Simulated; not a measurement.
# V5Ge3: one candidate structure

Aim: relax V5Ge3 from this start, structure listed in a database for this formula (I4/mcm, No. 140), and see where it ends.

Computed with an electronic-structure code (DFT PBE, scalar-relativistic, plane waves, PAW, unless a step's input says otherwise).

## (1) Starting point

Symmetry: I4/mcm, No. 140, tetragonal system. Conventional cell: a = 9.576 Å, b = 9.576 Å, c = 4.853 Å, α = 90.00°, β = 90.00°, γ = 90.00°. V (site symmetry m) is surrounded by 6 Ge at 2.52 to 2.77 Å and 3 V at 2.66 to 2.82 Å. V (site symmetry -42m) is surrounded by 2 V at 2.43 Å and 4 Ge at 2.56 Å. Ge (site symmetry m2m) has 10 V at 2.52 to 2.77 Å as nearest neighbours. Around Ge (site symmetry 422) lie 2 Ge at 2.43 Å and 8 V at 2.60 Å.

Structure file:

```
V Ge
1.0
    -4.78788    4.78788    2.42653
     4.78788   -4.78788    2.42653
     4.78788    4.78788   -2.42653
V Ge
10 6
Cartesian
  2.1889 0.7169 0.0000
  2.5990 4.0710 2.4265
  2.5990 5.5048 0.0000
  2.1889 -0.7169 2.4265
  0.7169 7.3868 0.0000
  4.0710 -2.5990 2.4265
  0.7169 2.1889 2.4265
  4.0710 2.5990 0.0000
  0.0000 4.7879 1.2133
  4.7879 0.0000 1.2133
  6.3812 1.5933 0.0000
  -1.5933 3.1945 2.4265
  3.1945 1.5933 2.4265
  1.5933 3.1945 0.0000
  0.0000 0.0000 3.6398
  0.0000 0.0000 1.2133
```

## (2) A first look at the start

Input file input.yaml:

```yaml
crystal:
  lattice:
    - [-4.787876, 4.787876, 2.426533]
    - [4.787876, -4.787876, 2.426533]
    - [4.787876, 4.787876, -2.426533]
  atoms:
    - { symbol: V, position: [0.0748685, 0.2285895, 0.303458], spin: 2.0 }
    - { symbol: V, position: [0.9251315, 0.7714105, 0.696542], spin: 2.0 }
    - { symbol: V, position: [0.5748685, 0.2714105, 0.846279], spin: 2.0 }
    - { symbol: V, position: [0.4251315, 0.7285895, 0.153721], spin: 2.0 }
    - { symbol: V, position: [0.7714105, 0.0748685, 0.846279], spin: 2.0 }
    - { symbol: V, position: [0.2285895, 0.9251315, 0.153721], spin: 2.0 }
    - { symbol: V, position: [0.7285895, 0.5748685, 0.303458], spin: 2.0 }
    - { symbol: V, position: [0.2714105, 0.4251315, 0.696542], spin: 2.0 }
    - { symbol: V, position: [0.75, 0.25, 0.5], spin: 2.0 }
    - { symbol: V, position: [0.25, 0.75, 0.5], spin: 2.0 }
    - { symbol: Ge, position: [0.166394, 0.666394, 0.832788] }
    - { symbol: Ge, position: [0.833606, 0.333606, 0.167212] }
    - { symbol: Ge, position: [0.666394, 0.833606, 0.5] }
    - { symbol: Ge, position: [0.333606, 0.166394, 0.5] }
    - { symbol: Ge, position: [0.75, 0.75, 0.0] }
    - { symbol: Ge, position: [0.25, 0.25, 0.0] }
basis:
  ecutwfc: 420
kpoints:
  mp_grid: { grid: [4, 4, 4] }
hamiltonian:
  xc: pbe
scf:
  occupations: { method: gaussian, width: 0.1 }
  lower_state_search: "off"
output:
  forces: true
  stress: true
  eigenvalues: true
  populations: true
magnetization:
  spin_polarized: true
```

On the command line:

```sh
$ dft run input.yaml --threads 4 --pin off --max-ram 10240MiB --backend cpu --events-out ev --progress --plain --runs-dir out
```

What it wrote (excerpt; [...] marks lines left out):

```text
Warning: RAYON_NUM_THREADS=4 ignored (pool sized by the plan → 4); use --threads N
[...]
Pseudopotentials: kind: paw
Pseudopotential: V, paw, valence charge 13, recommended cutoff 420 eV (normal), V.paw
Pseudopotential: Ge, paw, valence charge 14, recommended cutoff 420 eV (normal), Ge.paw
Functional definition: PBE
[...]
Crystal: 16 atoms, lattice volume = 222.501 Å³
Basis set: ecut = 420 eV, 4325 PW (Γ), exchange–correlation on 100×100×100 points (8 copies of the dense FFT grid, shifted against one another)
Bands: 141, of which v1, the nominal top of the filled ones, is band 107 counted from 1 (106 counted from 0)
Symmetry: 16 space group operations
Space group: I4/mcm (ITA 140), of the structure as read, at distance tolerance 6.1e-5 Å
Magnetic group: BNS 140.541 (UNI 1201), of the structure as read, at distance tolerance 6.1e-5 Å
k-points: 13 of 64
[...]
Starting moments: Σ|m| = 20 μB on 10 of 16 sites
[...]
SCF iter   1: F=—  HF=-54897.619337 eV  |F-HF|=—  |Δ(HF+E_count)|=         —  Δρ=1.02e-1 (↑1.02e-1 ↓6.73e-2)  dr2=1.99e1  dr2_m=1.29e1  M=8.232 μB ∫|m|=9.021 μB  β_m=0.30  ethr=3.10e-3  ⟨swp⟩=5.3  Hψ=11385  notcnv=0
[...]
spin=Collinear: Kerker preconditioning applied to the charge; magnetization (m = ρ↑ − ρ↓) channel mixes plain (no charge-response kernel on spin).
[...]
spin-set hold released at iteration 10 (site moments contracting): the magnetisation degrees of freedom join the quasi-Newton model from the next iteration; the mixer history was flushed
[...]
WARN: the starting moments were not kept: the SCF closed with an absolute magnetisation of 1.7e-5 μB, where they sum to 20 μB in size (10 sites). That is at most 0.1 of that sum. Measured as dr2_m measures the in/out step, that magnetisation stands 1.0e-11 eV from none, at or under the [...]
SCF converged after 23 iterations
Magnetization: -0.0000 μB (107.0000 up, 107.0000 down)
Absolute magnetization: 0.0000 μB (∫|ρ↑−ρ↓|, with the PAW one-centre terms)
Spin contamination: 0.0000 ħ² per cell (⟨S²⟩ above its minimum at these occupations)
[...]
Free energy (F): -54899.946314 eV
[...]
E sigma→0 (E₀):  -54899.921473 eV
Entropy (-TS):   -0.049682 eV (-3.105 meV/atom)
Fermi energy:    16.105721 eV
[...]
--- Forces (eV/Å), atoms counted from 1 ---
  atom   1  V      0.03264507     0.01908385    -0.00000000
  atom   2  V     -0.03264507    -0.01908385     0.00000000
  atom   3  V     -0.03264507     0.01908385    -0.00000000
  atom   4  V      0.03264507    -0.01908385     0.00000000
  atom   5  V      0.01908385    -0.03264507     0.00000000
  atom   6  V     -0.01908385     0.03264507     0.00000000
  atom   7  V      0.01908385     0.03264507    -0.00000000
  atom   8  V     -0.01908385    -0.03264507     0.00000000
[...]
--- Stress (GPa, compression-positive) ---
       -0.294876       0.000000       0.000000
        0.000000      -0.294876       0.000000
        0.000000       0.000000      -0.288044
  P = ⅓ Tr σ = -0.2926 GPa (-2.926 kbar)
--- Band table (eV; the first three rows and the last of 26) ---
[...]
--- Löwdin populations: 16 sites ---
  site symbol       q [e]    m [muB]
     0      V     12.5376    -0.0000
     1      V     12.5376    -0.0000
     2      V     12.5376    -0.0000
     3      V     12.5376    -0.0000
     4      V     12.5376    -0.0000
     5      V     12.5376    -0.0000
     6      V     12.5376    -0.0000
     7      V     12.5376    -0.0000
     8      V     12.5718     0.0000
     9      V     12.5718     0.0000
    10     Ge     14.5940    -0.0000
    11     Ge     14.5940    -0.0000
    12     Ge     14.5940    -0.0000
    13     Ge     14.5940    -0.0000
    14     Ge     14.4679    -0.0000
    15     Ge     14.4679    -0.0000
  spilling = 0.005811 (of n_electrons = 214.000000)
```

Run time: 37 s. Hardware: 4 threads of Intel Xeon Platinum 8488C (Sapphire Rapids), shared host; peak memory 1.4 GiB.

Per atom:

```tsv
atom	Löwdin electrons
V1	12.54
V2	12.54
V3	12.54
V4	12.54
V5	12.54
V6	12.54
V7	12.54
V8	12.54
V9	12.57
V10	12.57
Ge11	14.59
Ge12	14.59
Ge13	14.59
Ge14	14.59
Ge15	14.47
Ge16	14.47
```

The Löwdin counts miss 1.24 of the 214 electrons, which the atomic orbitals do not span, so they are no charges.

From the probe: pressure -0.3 GPa, largest force 0.06 eV/Å, gap on this mesh none (metal). By this gap the next run takes a mesh of 10×10×10.

[end of part 1 of 2]
